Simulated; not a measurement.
# LiCl: single points about a listed cell

Aim: see how energy, forces, stress and gap of LiCl answer to moves of single atoms, further strains and shifts, distortions that keep the symmetry. Nothing is relaxed unless a step says so.

Computed with an electronic-structure code (DFT PBE, scalar-relativistic, plane waves, PAW, unless a step's input says otherwise).

## 1. The system as given

The structure is hexagonal, space group P6_3mc (No. 186). Conventional cell: a = 3.925 Å, b = 3.925 Å, c = 6.357 Å, α = 90.00°, β = 90.00°, γ = 120.00°. Li (site symmetry 3m) is surrounded by 4 Cl at 2.40 Å. Around Cl (site symmetry 3m) lie 4 Li at 2.40 Å.

As a file:

```cif
data_structure
_symmetry_space_group_name_H-M 'P6_3mc'
_symmetry_Int_Tables_number 186
_cell_length_a 3.9249
_cell_length_b 3.9249
_cell_length_c 6.3572
_cell_angle_alpha 90.000
_cell_angle_beta 90.000
_cell_angle_gamma 120.000
_cell_volume 84.81
loop_
_atom_site_label
_atom_site_type_symbol
_atom_site_symmetry_multiplicity
_atom_site_Wyckoff_symbol
_atom_site_fract_x
_atom_site_fract_y
_atom_site_fract_z
_atom_site_occupancy
Li1 Li 2 b 0.66667 0.33333 0.87602 1
Cl1 Cl 2 b 0.66667 0.33333 0.49898 1
```

The structure comes from the Materials Project (structure only).

## 2. A change within a subgroup

What differs from the listed cell: strain xx, yy, zz, yz, xz, xy = -1.5, -1.5, -4.5, +0.0, +0.0, +0.0 %; atoms moved by 0.06 Å root mean square, at most 0.09 Å.

Input file input.yaml:

```yaml
crystal:
  lattice:
    - [3.8676181769, 0.0, 0.0]
    - [-1.9338090885, 3.3494555934, 0.0]
    - [0.0, 0.0, 6.073695191]
  atoms:
    - { symbol: Li, position: [0.66666667, 0.33333333, 0.890060886] }
    - { symbol: Li, position: [0.33333333, 0.66666667, 0.364376241] }
    - { symbol: Cl, position: [0.66666667, 0.33333333, 0.4945659866] }
    - { symbol: Cl, position: [0.33333333, 0.66666667, 1.0009988864] }
basis:
  ecutwfc: 420
kpoints:
  mp_grid: { grid: [9, 9, 4] }
hamiltonian:
  xc: pbe
scf:
  occupations: { method: gaussian, width: 0.02 }
output:
  forces: true
  stress: true
  eigenvalues: true
  write_density: true
  write_potential: true
  elf: true
  volumetric_format: npy
```

Launch:

```sh
$ dft run input.yaml --threads 1 --pin off --max-ram 1331MiB --backend cpu --events-out ev --progress --plain --runs-dir out
```

Output, cut to the lines that bear on the results:

```text
Warning: RAYON_NUM_THREADS=1 ignored (pool sized by the plan → 1); use --threads N
[...]
Pseudopotentials: kind: paw
Pseudopotential: Li, paw, valence charge 3, recommended cutoff 420 eV (normal), Li.paw
Pseudopotential: Cl, paw, valence charge 7, recommended cutoff 420 eV (normal), Cl.paw
Functional definition: PBE
[...]
Crystal: 4 atoms, lattice volume = 78.681 Å³
Basis set: ecut = 420 eV, 1533 PW (Γ), exchange–correlation on 54×54×90 points (8 copies of the dense FFT grid, shifted against one another)
Bands: 14, of which v1, the nominal top of the filled ones, is band 10 counted from 1 (9 counted from 0)
Symmetry: 6 space group operations
Space group: P3m1 (ITA 156), of the structure as read, at distance tolerance 4.3e-5 Å
k-points: 43 of 324 (time reversal used)
[...]
SCF iter   1: F=—  HF=-2575.707815 eV  |F-HF|=—  |Δ(HF+E_count)|=         —  Δρ=4.35e-4  dr2=1.28e-4  ethr=1.77e-3  ⟨swp⟩=6.0  Hψ=3332  notcnv=0
[...]
SCF iter   6: F=-2575.707595 eV  HF=-2575.707595 eV  |F-HF|=3.63e-8  |Δ(HF+E_count)|=   9.80e-8  Δρ=8.47e-6  dr2=5.85e-8  ethr=5.00e-10  ⟨swp⟩=6.5  Hψ=3702  notcnv=0
[...]
SCF converged after 6 iterations
Free energy (F): -2575.707595 eV
[...]
E sigma→0 (E₀):  -2575.707595 eV
Fermi energy:    3.182695 eV
[...]
--- Forces (eV/Å), atoms counted from 1 ---
  atom   1  Li    -0.00000000     0.00000000    -0.19363148
  atom   2  Li     0.00000000    -0.00000000     0.51057910
  atom   3  Cl     0.00000000    -0.00000000     0.05025269
  atom   4  Cl    -0.00000000     0.00000000    -0.36718764
[...]
--- Stress (GPa, compression-positive) ---
        1.477234       0.000000       0.000000
       -0.000000       1.477234      -0.000000
        0.000000      -0.000000       2.978527
  P = ⅓ Tr σ = 1.9777 GPa (19.777 kbar)
--- Band table (eV; the first three rows and the last of 43) ---
  k-point 0: bands = ["-42.8333", "-42.5669", "-12.8688", "-12.3418", "-2.1632", "-0.4686", "-0.4686", "0.0974", "0.0974", "0.1196", "6.2458", "8.4115", "9.9517", "9.9517"]
[...]
```

It took 16 s on 1 thread of an x86-64 CPU, shared host; peak memory 0.36 GiB.

Density in a lattice plane of the grid's cell (edges 3.87 and 6.07 Å, at 0.333 of the third edge), which holds Li and Cl.

Ten even steps from '0' (0.02 e/Å³) to '9' (7.58 e/Å³):
```
0000000001331000
0000000003894000
0000000001562000
0000000000000000
0000000000000000
0000000000000000
0000000000000000
0000000001121100
0000000012112110
0000000122001210
0000000012112210
0000000011221100
0000000000010000
0000000000000000
0000000000000000
0000000000000000
0000000000000000
0000000000000000
0000000000000000
0000000000000000
```
Columns run along the first of these edges and rows up along the second, over one cell in 16 and 20 even steps from the bottom left corner. Atoms in the plane (fractional): Li at (0.67, 0.89), Cl at (0.67, 0.49).

ELF in the same plane.

Values, 12 rows by 8 columns:
```
0.63 0.74 0.72 0.41 0.06 0.98 0.89 0.04
0.23 0.45 0.42 0.13 0.03 0.84 0.66 0.02
0.03 0.04 0.04 0.04 0.12 0.12 0.12 0.09
0.19 0.02 0.03 0.36 0.76 0.86 0.85 0.66
0.57 0.05 0.13 0.70 0.86 0.83 0.85 0.84
0.70 0.08 0.20 0.79 0.86 0.40 0.60 0.87
0.65 0.05 0.14 0.76 0.88 0.79 0.83 0.86
0.26 0.02 0.04 0.44 0.76 0.82 0.81 0.70
0.03 0.05 0.04 0.05 0.19 0.37 0.33 0.12
0.20 0.43 0.38 0.13 0.02 0.03 0.02 0.04
0.57 0.70 0.68 0.46 0.10 0.01 0.02 0.19
0.70 0.78 0.76 0.58 0.04 0.04 0.01 0.18
```
Columns run along the first of these edges and rows up along the second, over one cell in 8 and 12 even steps from the bottom left corner. Atoms in the plane (fractional): Li at (0.67, 0.89), Cl at (0.67, 0.49).

Both are smooth fields of the valence electrons: close to the nuclei they are not physical.

The highest ELF values outside the cores: 0.90 in the shell around Cl, 0.7 Å from Cl; 0.87 on the Cl–Li line, 1.1 Å from Cl.

## 3. Changed: mp_grid.grid [7, 7, 3], occupations.method cold, occupations.width 0.025, preconditioner local_kerker

input.yaml: that of step 2 with these lines changed.

```diff
@@ -13,3 +13,3 @@
 kpoints:
-  mp_grid: { grid: [9, 9, 4] }
+  mp_grid: { grid: [7, 7, 3] }
 hamiltonian:
@@ -17,10 +17,7 @@
 scf:
-  occupations: { method: gaussian, width: 0.02 }
+  occupations: { method: cold, width: 0.025 }
+  mixing: { preconditioner: local_kerker }
 output:
   forces: true
+  eigenvalues: true
   stress: true
-  eigenvalues: true
-  write_density: true
-  write_potential: true
-  elf: true
-  volumetric_format: npy
```

Launch:

```sh
$ dft run input.yaml --threads 1 --pin off --max-ram 1331MiB --backend cpu --events-out ev --progress --plain --runs-dir out
```

Output, cut to the lines that bear on the results:

```text
Warning: RAYON_NUM_THREADS=1 ignored (pool sized by the plan → 1); use --threads N
[...]
[... 4 set-up lines as earlier in the session ...]
[...]
Crystal: 4 atoms, lattice volume = 78.681 Å³
Basis set: ecut = 420 eV, 1533 PW (Γ), exchange–correlation on 54×54×90 points (8 copies of the dense FFT grid, shifted against one another)
Bands: 14, of which v1, the nominal top of the filled ones, is band 10 counted from 1 (9 counted from 0)
[... 2 set-up lines as earlier in the session ...]
k-points: 20 of 147 (time reversal used)
[...]
Free energy (F): -2575.707573 eV
[...]
E sigma→0 (E₀):  -2575.707573 eV
Fermi energy:    3.200418 eV
Step filling:    the computed levels leave a gap of 6.1262 eV = 245.0 smearing widths at the electron count; against every level under it full and every level over it empty, smearing changes F+E_penalty+E_count by +0.00e0 meV and its σ→0 estimate by +0.00e0 meV
[...]
--- Forces (eV/Å), atoms counted from 1 ---
  atom   1  Li    -0.00000000     0.00000000    -0.19363311
  atom   2  Li     0.00000000    -0.00000000     0.51053789
  atom   3  Cl    -0.00000000    -0.00000000     0.05027690
  atom   4  Cl     0.00000000     0.00000000    -0.36717816
[...]
--- Stress (GPa, compression-positive) ---
        1.477480      -0.000000       0.000000
        0.000000       1.477480      -0.000000
        0.000000      -0.000000       2.979101
  P = ⅓ Tr σ = 1.9780 GPa (19.780 kbar)
--- Band table (eV; the first three rows and the last of 20) ---
  k-point 0: bands = ["-42.8333", "-42.5670", "-12.8687", "-12.3417", "-2.1632", "-0.4685", "-0.4685", "0.0975", "0.0975", "0.1196", "6.2458", "8.4115", "9.9517", "9.9517"]
[...]
```

It took 8.1 s on 1 thread of an x86-64 CPU, shared host; peak memory 0.33 GiB.

```csv
run,ending,energy change,pressure (GPa),gap (eV),force (eV/Å),cycles,time
step 2,converged,0,2.0,6.13,0.51,6,16 s
variant,converged,0.0 meV/atom (σ→0),2.0,6.13,0.51,6,8.1 s
```

Changing the k-point mesh, smearing and mixing leaves the energy as it was (0.0 meV/atom).

## 4. A distortion that keeps the symmetry

What differs from the listed cell: strain xx, yy, zz, yz, xz, xy = -4.4, -4.4, +1.6, +0.0, +0.0, +0.0 %; atoms moved by 0.03 Å root mean square, at most 0.03 Å.

Input file input.yaml:

```yaml
crystal:
  lattice:
    - [3.7506566871, 0.0, 0.0]
    - [-1.8753283436, 3.2481639719, 0.0]
    - [0.0, 0.0, 6.4563962832]
  atoms:
    - { symbol: Li, position: [0.66666667, 0.33333333, 0.8807360877] }
    - { symbol: Li, position: [0.33333333, 0.66666667, 0.3807360877] }
    - { symbol: Cl, position: [0.66666667, 0.33333333, 0.4942649123] }
    - { symbol: Cl, position: [0.33333333, 0.66666667, 0.9942649123] }
basis:
  ecutwfc: 420
kpoints:
  mp_grid: { grid: [9, 9, 4] }
hamiltonian:
  xc: pbe
scf:
  occupations: { method: gaussian, width: 0.02 }
output:
  forces: true
  stress: true
  eigenvalues: true
```

Launch:

```sh
$ dft run input.yaml --threads 1 --pin off --max-ram 1331MiB --backend cpu --events-out ev --progress --plain --runs-dir out
```

Output, cut to the lines that bear on the results:

```text
Warning: RAYON_NUM_THREADS=1 ignored (pool sized by the plan → 1); use --threads N
[...]
[... 4 set-up lines as earlier in the session ...]
[...]
Crystal: 4 atoms, lattice volume = 78.657 Å³
Basis set: ecut = 420 eV, 1569 PW (Γ), exchange–correlation on 54×54×90 points (8 copies of the dense FFT grid, shifted against one another)
Bands: 14, of which v1, the nominal top of the filled ones, is band 10 counted from 1 (9 counted from 0)
Symmetry: 12 space group operations
Space group: P63mc (ITA 186), of the structure as read, at distance tolerance 4.3e-5 Å
k-points: 36 of 324 (time reversal used)
[...]
SCF iter   1: F=—  HF=-2575.686041 eV  |F-HF|=—  |Δ(HF+E_count)|=         —  Δρ=4.76e-4  dr2=1.38e-4  ethr=1.77e-3  ⟨swp⟩=6.4  Hψ=2841  notcnv=0
[...]
SCF iter   6: F=-2575.685668 eV  HF=-2575.685668 eV  |F-HF|=1.44e-8  |Δ(HF+E_count)|=  2.44e-10  Δρ=5.41e-6  dr2=2.41e-8  ethr=5.00e-10  ⟨swp⟩=5.0  Hψ=2285  notcnv=0
[...]
SCF converged after 6 iterations
Free energy (F): -2575.685668 eV
[...]
E sigma→0 (E₀):  -2575.685668 eV
Fermi energy:    3.132943 eV
[...]
--- Forces (eV/Å), atoms counted from 1 ---
  atom   1  Li     0.00000000    -0.00000000    -0.24212676
  atom   2  Li    -0.00000000     0.00000000    -0.24212676
  atom   3  Cl    -0.00000000     0.00000000     0.24209162
  atom   4  Cl     0.00000000    -0.00000000     0.24209162
[...]
--- Stress (GPa, compression-positive) ---
        3.490311       0.000000       0.000000
        0.000000       3.490311      -0.000000
        0.000000       0.000000      -0.333992
  P = ⅓ Tr σ = 2.2155 GPa (22.155 kbar)
--- Band table (eV; the first three rows and the last of 36) ---
  k-point 0: bands = ["-42.6762", "-42.6748", "-12.7891", "-12.5022", "-2.0980", "-0.2053", "-0.2053", "0.0142", "0.0518", "0.0518", "6.2141", "8.5818", "10.0103", "10.2756"]
[...]
```

Run time: 12 s. Hardware: 1 thread of an x86-64 CPU, shared host; peak memory 0.36 GiB.

## 5. A distortion that keeps the symmetry

Against the listed cell: strain xx, yy, zz, yz, xz, xy = -1.3, -1.3, +7.7, +0.0, +0.0, +0.0 %; atoms moved by 0.03 Å root mean square, at most 0.03 Å.

input.yaml: that of step 4 with these lines changed.

```diff
@@ -2,5 +2,5 @@
   lattice:
-    - [3.7506566871, 0.0, 0.0]
-    - [-1.8753283436, 3.2481639719, 0.0]
-    - [0.0, 0.0, 6.4563962832]
+    - [3.8729952655, 0.0, 0.0]
+    - [-1.9364976328, 3.3541122887, 0.0]
+    - [0.0, 0.0, 6.8452638216]
   atoms:
```

Launch:

```sh
$ dft run input.yaml --threads 1 --pin off --max-ram 1331MiB --backend cpu --events-out ev --progress --plain --runs-dir out
```

Output, cut to the lines that bear on the results:

```text
Warning: RAYON_NUM_THREADS=1 ignored (pool sized by the plan → 1); use --threads N
[...]
[... 4 set-up lines as earlier in the session ...]
[...]
Crystal: 4 atoms, lattice volume = 88.923 Å³
Basis set: ecut = 420 eV, 1763 PW (Γ), exchange–correlation on 54×54×96 points (8 copies of the dense FFT grid, shifted against one another)
Bands: 14, of which v1, the nominal top of the filled ones, is band 10 counted from 1 (9 counted from 0)
[... 1 set-up line as earlier in the session ...]
Space group: P63mc (ITA 186), of the structure as read, at distance tolerance 4.5e-5 Å
k-points: 36 of 324 (time reversal used)
[...]
SCF iter   1: F=—  HF=-2575.691423 eV  |F-HF|=—  |Δ(HF+E_count)|=         —  Δρ=3.63e-4  dr2=7.34e-5  ethr=1.77e-3  ⟨swp⟩=6.4  Hψ=2813  notcnv=0
[...]
SCF iter   6: F=-2575.691326 eV  HF=-2575.691326 eV  |F-HF|=4.76e-10  |Δ(HF+E_count)|=   3.58e-8  Δρ=1.49e-6  dr2=2.20e-9  ethr=1.91e-10  ⟨swp⟩=2.2  Hψ=1657  notcnv=0
[...]
SCF converged after 6 iterations
Free energy (F): -2575.691326 eV
[...]
E sigma→0 (E₀):  -2575.691326 eV
Fermi energy:    2.125231 eV
[...]
--- Forces (eV/Å), atoms counted from 1 ---
  atom   1  Li    -0.00000000     0.00000000    -0.12491034
  atom   2  Li     0.00000000    -0.00000000    -0.12491034
  atom   3  Cl    -0.00000000    -0.00000000     0.12493506
  atom   4  Cl    -0.00000000     0.00000000     0.12493506
[...]
--- Stress (GPa, compression-positive) ---
        0.163025      -0.000000      -0.000000
       -0.000000       0.163025      -0.000000
       -0.000000      -0.000000      -2.650628
  P = ⅓ Tr σ = -0.7749 GPa (-7.749 kbar)
--- Band table (eV; the first three rows and the last of 36) ---
  k-point 0: bands = ["-43.7570", "-43.7564", "-13.3292", "-13.1391", "-2.4955", "-0.9176", "-0.9176", "-0.8158", "-0.7346", "-0.7346", "4.9850", "7.4178", "8.9238", "9.2133"]
[...]
```

Wall time 12 s (1 thread of an x86-64 CPU, shared host); peak memory 0.37 GiB.

## 6. One atom moved

The change: atom 4 (Cl) moved by 0.38 Å.

Input file input.yaml:

```yaml
crystal:
  lattice:
    - [3.9248822083, 0.0, 0.0]
    - [-1.9624411042, 3.3990476993, 0.0]
    - [0.0, 0.0, 6.357161]
  atoms:
    - { symbol: Li, position: [0.66666667, 0.33333333, 0.876017] }
    - { symbol: Li, position: [0.33333333, 0.66666667, 0.376017] }
    - { symbol: Cl, position: [0.66666667, 0.33333333, 0.498984] }
    - { symbol: Cl, position: [0.4288775986, 0.66666667, 0.998984] }
basis:
  ecutwfc: 420
kpoints:
  mp_grid: { grid: [9, 9, 4] }
hamiltonian:
  xc: pbe
scf:
  occupations: { method: gaussian, width: 0.02 }
output:
  forces: true
  stress: true
  eigenvalues: true
  write_density: true
  write_potential: true
  elf: true
  volumetric_format: npy
```

Launch:

```sh
$ dft run input.yaml --threads 1 --pin off --max-ram 1331MiB --backend cpu --events-out ev --progress --plain --runs-dir out
```

Output, cut to the lines that bear on the results:

```text
Warning: RAYON_NUM_THREADS=1 ignored (pool sized by the plan → 1); use --threads N
[...]
[... 4 set-up lines as earlier in the session ...]
[...]
Crystal: 4 atoms, lattice volume = 84.810 Å³
Basis set: ecut = 420 eV, 1701 PW (Γ), exchange–correlation on 54×54×90 points (8 copies of the dense FFT grid, shifted against one another)
Bands: 14, of which v1, the nominal top of the filled ones, is band 10 counted from 1 (9 counted from 0)
Symmetry: 1 space group operations
Space group: P1 (ITA 1), of the structure as read, at distance tolerance 4.4e-5 Å
k-points: 163 of 324 (time reversal used)
[...]
SCF iter   1: F=—  HF=-2575.608834 eV  |F-HF|=—  |Δ(HF+E_count)|=         —  Δρ=4.66e-4  dr2=1.65e-4  ethr=1.77e-3  ⟨swp⟩=6.3  Hψ=12852  notcnv=0
[...]
SCF iter   6: F=-2575.608540 eV  HF=-2575.608540 eV  |F-HF|=3.28e-8  |Δ(HF+E_count)|=   7.48e-8  Δρ=7.42e-6  dr2=5.14e-8  ethr=5.00e-10  ⟨swp⟩=6.1  Hψ=13954  notcnv=0
[...]
SCF converged after 6 iterations
Free energy (F): -2575.608540 eV
[...]
E sigma→0 (E₀):  -2575.608540 eV
Fermi energy:    2.557934 eV
[...]
--- Forces (eV/Å), atoms counted from 1 ---
  atom   1  Li     0.83425700    -0.46311028    -0.28586182
  atom   2  Li     0.05070649    -0.00124601    -0.01243960
  atom   3  Cl     0.05975255    -0.01953872    -0.01035005
  atom   4  Cl    -0.94466420     0.48387501     0.30864061
[...]
--- Stress (GPa, compression-positive) ---
        1.234456      -1.709391      -1.030013
       -1.709384       0.570550       0.651375
       -1.030019       0.651379       0.106979
  P = ⅓ Tr σ = 0.6373 GPa (6.373 kbar)
--- Band table (eV; the first three rows and the last of 163) ---
  k-point 0: bands = ["-43.4112", "-43.3120", "-13.1266", "-12.8415", "-2.4106", "-1.0141", "-0.6494", "-0.5349", "-0.4314", "-0.3291", "5.4449", "7.6721", "9.4530", "9.6251"]
[...]
```

Run time: 53 s. Hardware: 1 thread of an x86-64 CPU, shared host; peak memory 0.5 GiB.

Density in a lattice plane of the grid's cell (edges 3.92 and 6.36 Å, at 0.333 of the third edge), which holds Li and Cl.

Ten even steps from '0' (0.01 e/Å³) to '9' (6.41 e/Å³):
```
00000000021000
00000000398100
00000000397100
00000000021000
00000000000000
00000000000000
00000000010000
00000001122100
00000001222210
00000012200210
00000002212210
00000001122100
00000000000000
00000000000000
00000000000000
00000000000000
00000000000000
00000000000000
00000000000000
00000000000000
```
Columns run along the first of these edges and rows up along the second, over one cell in 14 and 20 even steps from the bottom left corner. Atoms in the plane (fractional): Li at (0.67, 0.88), Cl at (0.67, 0.50).

ELF in the same plane.

Ten even steps from '0' (0.00) to '9' (0.99):
```
36777740155100
25677620699600
13455410799600
00122100254100
00000000000000
00000125666653
30001367888876
51002678888887
62003788766888
72004788623788
62004788756888
51002688888887
30001467888876
10000124566653
00000000122210
00121100000000
12444321000000
24666643100000
35677764100001
46777763000001
```
Columns run along the first of these edges and rows up along the second, over one cell in 14 and 20 even steps from the bottom left corner. Atoms in the plane (fractional): Li at (0.67, 0.88), Cl at (0.67, 0.50).

Both are smooth fields of the valence electrons: close to the nuclei they are not physical.

Maxima of ELF outside the ion cores: 0.90 in the shell around Cl, 0.8 Å from Cl.

## 7. A distortion that keeps the symmetry

Against the listed cell: strain xx, yy, zz, yz, xz, xy = +1.6, +1.6, +0.1, +0.0, +0.0, +0.0 %; atoms moved by 0.15 Å root mean square, at most 0.15 Å.

Input file input.yaml:

```yaml
crystal:
  lattice:
    - [3.9895250183, 0.0, 0.0]
    - [-1.9947625092, 3.4550300149, 0.0]
    - [0.0, 0.0, 6.3665060267]
  atoms:
    - { symbol: Li, position: [0.66666667, 0.33333333, 0.8524215617] }
    - { symbol: Li, position: [0.33333333, 0.66666667, 0.3524215617] }
    - { symbol: Cl, position: [0.66666667, 0.33333333, 0.5225794383] }
    - { symbol: Cl, position: [0.33333333, 0.66666667, 1.0225794383] }
basis:
  ecutwfc: 420
kpoints:
  mp_grid: { grid: [9, 9, 4] }
hamiltonian:
  xc: pbe
scf:
  occupations: { method: gaussian, width: 0.02 }
output:
  forces: true
  stress: true
  eigenvalues: true
  populations: true
```

Launch:

```sh
$ dft run input.yaml --threads 1 --pin off --max-ram 1331MiB --backend cpu --events-out ev --progress --plain --runs-dir out
```

Output, cut to the lines that bear on the results:

```text
Warning: RAYON_NUM_THREADS=1 ignored (pool sized by the plan → 1); use --threads N
[...]
[... 4 set-up lines as earlier in the session ...]
[...]
Crystal: 4 atoms, lattice volume = 87.755 Å³
Basis set: ecut = 420 eV, 1725 PW (Γ), exchange–correlation on 54×54×90 points (8 copies of the dense FFT grid, shifted against one another)
Bands: 14, of which v1, the nominal top of the filled ones, is band 10 counted from 1 (9 counted from 0)
[... 1 set-up line as earlier in the session ...]
Space group: P63mc (ITA 186), of the structure as read, at distance tolerance 4.4e-5 Å
k-points: 36 of 324 (time reversal used)
[...]
SCF converged after 6 iterations
Free energy (F): -2575.474427 eV
[...]
E sigma→0 (E₀):  -2575.474427 eV
Fermi energy:    2.257729 eV
[...]
--- Forces (eV/Å), atoms counted from 1 ---
  atom   1  Li    -0.00000000     0.00000000     1.12162095
  atom   2  Li     0.00000000    -0.00000000     1.12162095
  atom   3  Cl     0.00000000    -0.00000000    -1.12160666
  atom   4  Cl     0.00000000     0.00000000    -1.12160666
[...]
--- Stress (GPa, compression-positive) ---
       -1.668827       0.000000       0.000000
        0.000000      -1.668827      -0.000000
        0.000000       0.000000       5.377606
  P = ⅓ Tr σ = 0.6800 GPa (6.800 kbar)
--- Band table (eV; the first three rows and the last of 36) ---
  k-point 0: bands = ["-43.6378", "-43.6363", "-13.2839", "-13.0587", "-2.5797", "-0.9843", "-0.9175", "-0.9175", "-0.5886", "-0.5886", "5.1040", "7.3053", "9.3362", "9.3362"]
[...]
--- Löwdin populations: 4 sites ---
  site symbol       q [e]
     0     Li      2.2952
     1     Li      2.2952
     2     Cl      7.6505
     3     Cl      7.6505
  spilling = 0.005423 (of n_electrons = 20.000000)
```

It took 14 s on 1 thread of an x86-64 CPU, shared host; peak memory 0.36 GiB.

Per atom:

```csv
atom,Löwdin electrons
Li1,2.30
Li2,2.30
Cl3,7.65
Cl4,7.65
```

(Continued in part 2 of 2.)
